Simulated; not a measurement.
**HgTe: maximally localised Wannier functions**

Aim: build maximally localised Wannier functions for HgTe from several sets of trial orbitals, and check spreads and centres, and how well the models interpolate the bands. Plan: PBE, anion s p, 6×6×6; PBE, anion s p, 4×4×4; PBE, anion p, 6×6×6; PBE, all s p, disentangled, 6×6×6; PBE, metal d and anion p, 6×6×6; PBE, metal d, 6×6×6; r2SCAN, anion s p, 6×6×6; r2SCAN, anion p, 6×6×6; r2SCAN, metal d and anion p, 6×6×6 (level, trial orbitals, Wannier mesh).

Method: plane waves, PAW.

3 further runs of the same task are left out: 3 that didn't finish. Runs told in other sessions of the task aren't counted.

## (1) The structure to begin with

The structure is cubic, space group Fm-3m (No. 225). The conventional cell has a = 6.041 Å, b = 6.041 Å, c = 6.041 Å, α = 90.00°, β = 90.00°, γ = 90.00°. Around Hg (site symmetry m-3m) lie 6 Te at 3.02 Å. Around Te (site symmetry m-3m) lie 6 Hg at 3.02 Å.

As a file:

```xyz
2
Lattice="0.0000 3.0204 3.0204 3.0204 0.0000 3.0204 3.0204 3.0204 0.0000" Properties=species:S:1:pos:R:3 pbc="T T T"
Hg    0.0000    0.0000    0.0000
Te    3.0204    3.0204    3.0204
```

The cell was relaxed beforehand with r2SCAN+rVV10; those runs aren't shown. No run includes spin-orbit coupling, which matters for Hg, Te.

## (2) PBE, anion s p, 6×6×6

input.yaml

```yaml
crystal:
  lattice:
    - [0.0, 3.0204014056, 3.0204014056]
    - [3.0204014056, 0.0, 3.0204014056]
    - [3.0204014056, 3.0204014056, 0.0]
  atoms:
    - { symbol: Hg, position: [0.0, 0.0, 0.0] }
    - { symbol: Te, position: [0.5, 0.5, 0.5] }
kpoints:
  mp_grid: { grid: [6, 6, 6] }
  band_path:
    path:
      - [[0.0, 0.0, 0.0], [0.5, -3.472816891577e-35, 0.5], [0.625, 0.25, 0.625]]
      - [[0.375, 0.375, 0.75], [0.0, 0.0, 0.0], [0.5, 0.5, 0.5], [0.5, 0.25, 0.75], [0.5, -3.472816891577e-35, 0.5]]
    npoints: 10
hamiltonian:
  xc: pbe
scf:
  occupations: { method: fermi_dirac, width: 0.02 }
  n_extra_bands: 6
output:
  forces: false
  stress: false
  eigenvalues: true
  wannier:
    kmesh: [6, 6, 6]
    projections: [{ species: Te, l: s, shell: 5 }, { species: Te, l: p, shell: 5 }]
    minimise: true
    write_hr: true
    conv_tol: 1.0e-08
    max_iter: 3000
  write_density: true
  write_potential: true
  elf: true
  volumetric_format: npy
```

Launch:

```
dft run input.yaml --threads 4 --pin off --max-ram 3686MiB --backend cpu --events-out ev --progress --plain --runs-dir out
```

The log of the run:

```text
Warning: RAYON_NUM_THREADS=4 ignored (pool sized by the plan → 4); use --threads N
scf.n_extra_bands = 6 over 18 filled bands (N_el = 36.0): the run solves 24 bands
Engine: dft, aarch64-unknown-linux-gnu
Pseudopotentials: kind: paw
Pseudopotential: Hg, paw, valence charge 20, recommended cutoff 420 eV (normal), Hg.paw
Pseudopotential: Te, paw, valence charge 16, recommended cutoff 420 eV (normal), Te.paw
Functional definition: PBE
  parameter kappa = 0.804
  parameter beta = 0.06672455060314922
  exchange = pbe_x(kappa = kappa, mu = beta*pi^2/3)
  correlation = pbe_c(beta = beta)
Crystal: 2 atoms, lattice volume = 55.109 Å³
Basis set: ecut = 420 eV, 1067 PW (Γ)
Bands: 24, of which v1, the nominal top of the filled ones, is band 18 counted from 1 (17 counted from 0)
Symmetry: 48 space group operations
Space group: Fm-3m (ITA 225), of the structure as read, at distance tolerance 3.8e-5 Å
k-points: 16 of 216
Non-local potential: Hg, projectors of the file, l = 0: 3, l = 1: 2, l = 2: 2, l = 3: 1
Non-local potential: Te, projectors of the file, l = 0: 2, l = 1: 2, l = 2: 2, l = 3: 2
PAW form: soft (Blöchl's): semilocal exchange-correlation on the pseudo side does not see the compensation charge
PAW one-centre angular grid: Hg, 590 points (default); XC on 64 Gauss nodes
PAW one-centre angular grid: Te, 590 points (default); XC on 64 Gauss nodes
Initial density: superposition of atomic densities (neutral atoms: chi_scale 0, normalization atom), corrected by the library's trained network
Initial wavefunctions: pseudopotential atomic-orbital guess
Functional: x = pbe(κ = 0.804, μ = 0.2195149727645171), c = pbe(β = 0.06672455060314922)
SCF iter   1: F=—  HF=-20793.464416 eV  |F-HF|=—  |Δ(HF+E_count)|=         —  Δρ=1.62e-3  dr2=2.46e-3  ethr=1.77e-3  ⟨swp⟩=6.5  Hψ=1875  notcnv=0
preconditioner: auto → LDOS  [insulator: Δε(μ)=0.134 eV  Ē_g=12.264 eV  σ=0.020 eV  W_gap=0.59  n_scr=14 (ndim 8)  ℏωp=21.2 eV  f_vac=0.025  D(μ)=2.80/eV (n_scr^D=26)  ε∞_Penn≈4.0  β→1.0]
SCF iter   2: F=—  HF=-20793.463875 eV  |F-HF|=—  |Δ(HF+E_count)|=   5.40e-4  Δρ=1.11e-3  dr2=7.20e-4  ethr=6.83e-6  ⟨swp⟩=2.1  Hψ=745  notcnv=0  defer=22
SCF iter   3: F=—  HF=-20793.463787 eV  |F-HF|=—  |Δ(HF+E_count)|=   8.81e-5  Δρ=4.57e-4  dr2=2.21e-4  ethr=2.00e-6  ⟨swp⟩=2.2  Hψ=496  notcnv=0  defer=22
SCF iter   4: F=—  HF=-20793.463716 eV  |F-HF|=—  |Δ(HF+E_count)|=   7.18e-5  Δρ=1.26e-4  dr2=8.92e-6  ethr=6.15e-7  ⟨swp⟩=2.1  Hψ=506  notcnv=0  defer=22
SCF iter   5: F=—  HF=-20793.463701 eV  |F-HF|=—  |Δ(HF+E_count)|=   1.41e-5  Δρ=2.89e-5  dr2=4.91e-7  ethr=2.48e-8  ⟨swp⟩=2.0  Hψ=571  notcnv=0  defer=22
SCF iter   6: F=-20793.463701 eV  HF=-20793.463701 eV  |F-HF|=1.87e-8  |Δ(HF+E_count)|=   1.31e-7  Δρ=7.57e-6  dr2=3.65e-8  ethr=2.78e-10  ⟨swp⟩=6.9  Hψ=1608  notcnv=0
SCF 1 converged in 6 iterations: F = -20793.463701 eV  dr2 = 3.65e-8
NSCF: frozen V_eff on 62 k-points
NSCF: frozen V_eff on 19 k-points
WARN: eigensolver did not converge (k=16): 1 band(s) unlocked after 20 sweeps at ethr=1.79e-12 eV (storage-precision floor; scheduled 1.00e-12 eV) (lowest unlocked band 23, counted from 0; max residual 2.64e-6 eV among the unlocked bands, 2.64e-6 eV over every band; other slots of this pass that fall short are told together in one closing line; warning suppressed until the next SCF loop or pass starts)
the Wannier pass solved 19 of the 216 points of its mesh, and has the states at the others by symmetry: states obtained by the crystal's operations at points that were solved too leave a residual of 2.95e-13 eV (read by the count's bands and the next), within 4.17e-6 eV
NSCF: frozen V_eff on 19 k-points
the Wannier pass solved 19 of the 216 points of its mesh, and has the states at the others by symmetry: states obtained by the crystal's operations at points that were solved too leave a residual of 3.73e-13 eV (read by the count's bands and the next), within 4.17e-6 eV
SCF converged after 6 iterations
Free energy (F): -20793.463701 eV
Harris-Foulkes:  -20793.463701 eV  (|F-HF|=1.87e-8)
Internal energy: -20793.460431 eV  (E = F + TS)
E sigma→0 (E₀):  -20793.462066 eV
Entropy (-TS):   -0.003270 eV (-1.635 meV/atom)
Fermi energy:    11.747744 eV
--- Per-component energies (eV) ---
  E_band       = -662.915439
  E_kinetic    = 784.314244
  E_local      = -3923.104628  (includes V_loc(G=0)·N_el)
  E_nonlocal   = -238.026589
  E_hartree    = 1950.770970
  E_xc         = -344.979002
  E_vxc        = -366.834882  (∫ρ·V_xc dr)
  E_paw        = -14606.458046  (= ΣΔE_a)
  E_vpaw       = -820.793101  (= ΣTr[D̂ρ^β])
  E_aug_tail   = 0.000718  (compensation charges beyond the density's cutoff)
  E_ewald      = -4415.978099
  E_smearing   = -0.003270  (= −TS)
  E_closure    = 0.000000  (closes the sum)
  Σ components = -20793.463701   (vs F -20793.463701, Δ=0.00e0)
--- Band table (eV; the first three rows and the last of 16) ---
  k-point 0: bands = ["-103.1200", "-51.5681", "-51.5681", "-51.5681", "-25.0960", "-25.0960", "-25.0948", "-25.0948", "-25.0948", "-0.6049", "4.8431", "4.8431", "4.9026", "4.9026", "4.9026", "10.8161", "10.8717", "10.8717", "10.8717", "19.3694", "19.3694", "19.3694", "19.4735", "19.4735"]
  k-point 1: bands = ["-103.1200", "-51.5682", "-51.5681", "-51.5681", "-25.0959", "-25.0959", "-25.0947", "-25.0945", "-25.0945", "-0.3563", "4.7469", "4.7469", "4.8631", "4.9428", "4.9428", "8.4720", "11.1023", "11.1023", "13.0506", "17.2389", "17.9436", "17.9436", "19.2884", "20.0407"]
  k-point 2: bands = ["-103.1200", "-51.5684", "-51.5681", "-51.5681", "-25.0958", "-25.0958", "-25.0944", "-25.0938", "-25.0938", "0.2685", "4.5590", "4.5590", "4.6533", "5.0357", "5.0357", "6.6342", "11.6195", "11.6195", "14.1970", "15.7960", "16.2897", "16.2897", "20.2315", "21.3424"]
  k-point 15: bands = ["-103.1200", "-51.5684", "-51.5683", "-51.5683", "-25.0964", "-25.0951", "-25.0948", "-25.0934", "-25.0927", "0.6127", "4.7064", "4.8044", "4.9921", "5.1647", "5.6784", "7.4050", "7.7185", "8.7183", "12.3418", "17.3967", "17.7196", "19.6802", "21.6755", "23.1055"]
Wannier search: line search 1 of at most 3000: gauge-dependent spread (as the search counts it) 2.1582667 Å², largest recent change 4.6e-1 Å² and fall left 1.6e-3 Å² against conv_tol 1.0e-8 Å², 0 stops escaped
```

Wall time 2.2 s (4 threads of Arm Neoverse V2, shared host); peak memory 0.39 GiB.

The eigensolver's warning concerns residuals under 0.0001 eV, too small to move the results.

wannier.win, as written (k points left out):

```
! dft wannier90 interface
! projections by site (counted from 0) and shell: 1 5S, 1 5P
! states of the run's bands (counted from 1): 10-10, combinations of 16-19
! their least projectability: 0.5764
num_bands = 4
num_wann  = 4
num_iter  = 2000
conv_tol = 1e-8
conv_window = 5
guiding_centres = true
write_hr = true

begin unit_cell_cart
Ang
  0.0  3.0204014056  3.0204014056
  3.0204014056  0.0  3.0204014056
  3.0204014056  3.0204014056  0.0
end unit_cell_cart

begin atoms_frac
Hg  0.0  0.0  0.0
Te  0.5  0.5  0.5
end atoms_frac

mp_grid = 6 6 6
```

wannier.win names the bands that the functions span: 10, combinations of 16-19 (counted from 1; 18 are filled by count, though the bands overlap). Combinations are drawn from entangled bands, so such a model needn't follow any one band.

The head of wannier.spreads.toml:

```toml
omega_i_ang2 = 14.376386478267861
omega_d_ang2 = 0.009405683380652672
omega_od_ang2 = 1.2548508894103694
omega_total_ang2 = 15.640643051058882
least_projectability = 0.5763762546816029
b_vectors_match_mmn = true
n_iter = 32
converged = true
rejected_fitted_steps = 1
```

The functions (centres in Å, on-site energies from the highest level of the last filled band):

| n | x | y | z | spread (Å²) | on-site (eV) | nearest atoms | distance (Å) |
| --- | --- | --- | --- | --- | --- | --- | --- |
| 1 | 2.725 | 3.316 | 3.316 | 3.910 | -4.951 | Te2 | 0.51 |
| 2 | 3.316 | 2.725 | 3.316 | 3.910 | -4.951 | Te2 | 0.51 |
| 3 | 2.725 | 2.725 | 2.725 | 3.910 | -4.951 | Te2 | 0.51 |
| 4 | 3.316 | 3.316 | 2.725 | 3.910 | -4.951 | Te2 | 0.51 |

The largest hoppings ⟨m, 0|H|n, R⟩, one of each Hermitian pair (signs follow the phases of the functions):

| m | n | R | distance (Å) | t (eV) |
| --- | --- | --- | --- | --- |
| 1 | 3 | 0 0 0 | 0.84 | -2.172 |
| 2 | 3 | 0 0 0 | 0.84 | -2.172 |
| 3 | 4 | 0 0 0 | 0.84 | -2.172 |
| 1 | 2 | 0 0 0 | 0.84 | -2.172 |
| 1 | 4 | 0 0 0 | 0.84 | -2.172 |
| 2 | 4 | 0 0 0 | 0.84 | -2.172 |
| 1 | 3 | 1 0 0 | 3.44 | -0.503 |
| 1 | 2 | 1 -1 0 | 3.44 | -0.503 |

Interpolated bands at the corners of the path, eV from the highest level of the last filled band:

| point | e1 | e2 | e3 | e4 |
| --- | --- | --- | --- | --- |
| Γ | -12.54 | -1.07 | -1.07 | -1.07 |
| X | -11.45 | -4.75 | -2.69 | -2.69 |
| U | -11.30 | -4.70 | -4.12 | -1.74 |
| K | -11.30 | -4.70 | -4.12 | -1.74 |
| Γ | -12.54 | -1.07 | -1.07 | -1.07 |
| L | -11.24 | -5.91 | 0.00 | 0.00 |
| W | -11.28 | -3.74 | -3.61 | -2.96 |
| X | -11.45 | -4.75 | -2.69 | -2.69 |

Along the path each interpolated band stays within 0.01, 0.76, 0.65, 0.76 eV of the nearest computed level, from the lowest band up.

The maps below are laid out on this run's own conventional cell (a, b, c = 6.041, 6.041, 6.041 Å).

Density in a lattice plane of the grid's cell (edges 6.04 and 6.04 Å, at 0.000 of the third edge), which holds Hg and Te.

Values in e/Å³, 12 rows by 12 columns:
```
 8.11  3.75  0.49  0.20  0.44  2.23  6.49  2.22  0.44  0.20  0.48  3.75
 0.87  0.49  0.16  0.10  0.19  0.44  0.61  0.44  0.19  0.10  0.16  0.48
 0.26  0.20  0.10  0.06  0.10  0.20  0.26  0.20  0.10  0.06  0.10  0.20
 0.61  0.44  0.19  0.10  0.16  0.49  0.87  0.48  0.16  0.10  0.19  0.44
 6.49  2.23  0.44  0.20  0.49  3.75  8.11  3.75  0.48  0.20  0.44  2.22
17.55  6.49  0.61  0.26  0.87  8.11 17.44  8.11  0.87  0.26  0.61  6.49
 6.49  2.22  0.44  0.20  0.48  3.75  8.11  3.75  0.49  0.20  0.44  2.23
 0.61  0.44  0.19  0.10  0.16  0.48  0.87  0.49  0.16  0.10  0.19  0.44
 0.26  0.20  0.10  0.06  0.10  0.20  0.26  0.20  0.10  0.06  0.10  0.20
 0.87  0.48  0.16  0.10  0.19  0.44  0.61  0.44  0.19  0.10  0.16  0.49
 8.11  3.75  0.48  0.20  0.44  2.22  6.49  2.23  0.44  0.20  0.49  3.75
17.44  8.11  0.87  0.26  0.61  6.49 17.55  6.49  0.61  0.26  0.87  8.11
```
Columns run along the first of these edges and rows up along the second, over one cell in 12 and 12 even steps from the bottom left corner. Atoms in the plane (fractional): Hg at (0.00, 0.00), Hg at (0.50, 0.50), Te at (0.00, 0.50), Te at (0.50, 0.00).

ELF in the same plane.

Ten even steps from ' ' (0.03) to '@' (0.79):
```
####**++----==****++::      ::++****==----++**##
****++==--::--**##**++--::--++**##**--::--==++**
====----::::::==**##**********##**==::::::----==
----::::......::==****######****==::......::::--
====----....  ....----======----....  ....----==
####****==::......::::------::::......::==****##
******##**==::::::----======----::::::==**##****
::--++**##**--::--==++******++==--::--**##**++--
    ::++****==----++**######**++----==****++::  
==  ..++****==--==++**%%@@%%**++==--==****++..  
    ::++****==----++**######**++----==****++::  
::--++**##**--::--==++******++==--::--**##**++--
******##**==::::::----======----::::::==**##****
####****==::......::::------::::......::==****##
====----....  ....----======----....  ....----==
----::::......::==****######****==::......::::--
====----::::::==**##**********##**==::::::----==
****++==--::--**##**++--::--++**##**--::--==++**
####**++----==****++::      ::++****==----++**##
@@%%**++==--==****++..  ==  ..++****==--==++**%%
```
Columns run along the first of these edges and rows up along the second, over one cell in 24 and 20 even steps from the bottom left corner. Atoms in the plane (fractional): Hg at (0.00, 0.00), Hg at (0.50, 0.50), Te at (0.00, 0.50), Te at (0.50, 0.00).

Both are smooth fields of the valence electrons: close to the nuclei they are not physical.

The highest ELF values outside the cores: 0.59 beside Te, off the lines to its neighbours, 1.3 Å from Te.

## (3) PBE, anion s p, 4×4×4

Changes to input.yaml since step 2:

```diff
@@ -25,3 +25,3 @@
   wannier:
-    kmesh: [6, 6, 6]
+    kmesh: [4, 4, 4]
     projections: [{ species: Te, l: s, shell: 5 }, { species: Te, l: p, shell: 5 }]
@@ -31,5 +31 @@
     max_iter: 3000
-  write_density: true
-  write_potential: true
-  elf: true
-  volumetric_format: npy
```

Launch:

```
dft run input.yaml --threads 4 --pin off --max-ram 3686MiB --backend cpu --events-out ev --progress --plain --runs-dir out
```

The log of the run, shortened:

```text
Warning: RAYON_NUM_THREADS=4 ignored (pool sized by the plan → 4); use --threads N
scf.n_extra_bands = 6 over 18 filled bands (N_el = 36.0): the run solves 24 bands
[...]
Pseudopotentials: kind: paw
Pseudopotential: Hg, paw, valence charge 20, recommended cutoff 420 eV (normal), Hg.paw
Pseudopotential: Te, paw, valence charge 16, recommended cutoff 420 eV (normal), Te.paw
Functional definition: PBE
[...]
Crystal: 2 atoms, lattice volume = 55.109 Å³
Basis set: ecut = 420 eV, 1067 PW (Γ)
Bands: 24, of which v1, the nominal top of the filled ones, is band 18 counted from 1 (17 counted from 0)
[...]
WARN: eigensolver did not converge (k=6): 1 band(s) unlocked after 20 sweeps at ethr=1.76e-12 eV (storage-precision floor; scheduled 1.00e-12 eV) (lowest unlocked band 23, counted from 0; max residual 6.48e-6 eV among the unlocked bands, 6.48e-6 eV over every band; other slots of this [...]
SCF converged after 6 iterations
Free energy (F): -20793.463701 eV
[...]
E sigma→0 (E₀):  -20793.462066 eV
Entropy (-TS):   -0.003270 eV (-1.635 meV/atom)
Fermi energy:    11.747744 eV
[...]
--- Band table (eV; the first three rows and the last of 16) ---
[... band rows left out ...]
[...]
Wannier search: line search 1 of at most 3000: gauge-dependent spread (as the search counts it) 2.1176057 Å², largest recent change 2.7e-1 Å² and fall left 1.1e-3 Å² against conv_tol 1.0e-8 Å², 0 stops escaped
```

It took 1.5 s on 4 threads of Arm Neoverse V2, shared host; peak memory 0.31 GiB.

The eigensolver's warning concerns residuals under 0.0001 eV, too small to move the results.

wannier.win names the bands that the functions span: 10, combinations of 16-19 (counted from 1; 18 are filled by count, though the bands overlap). Combinations are drawn from entangled bands, so such a model needn't follow any one band.

The head of wannier.spreads.toml:

```toml
omega_i_ang2 = 12.201285705759126
omega_d_ang2 = 0.01126703896873048
omega_od_ang2 = 1.2219332272992665
omega_total_ang2 = 13.434485972027122
least_projectability = 0.5763762547184061
b_vectors_match_mmn = true
n_iter = 29
converged = true
rejected_fitted_steps = 0
```

The functions (centres in Å, on-site energies from the highest level of the last filled band):

| n | x | y | z | spread (Å²) | on-site (eV) | nearest atoms | distance (Å) |
| --- | --- | --- | --- | --- | --- | --- | --- |
| 1 | 2.705 | 3.336 | 3.336 | 3.359 | -4.938 | Te2 | 0.55 |
| 2 | 3.336 | 3.336 | 2.705 | 3.359 | -4.938 | Te2 | 0.55 |
| 3 | 2.705 | 2.705 | 2.705 | 3.359 | -4.938 | Te2 | 0.55 |
| 4 | 3.336 | 2.705 | 3.336 | 3.359 | -4.938 | Te2 | 0.55 |

Along the path each interpolated band stays within 0.03, 0.68, 0.83, 1.03 eV of the nearest computed level, from the lowest band up.

Misses of an eV or more mean that the model does not follow those bands.

(Continued in part 2 of 4.)
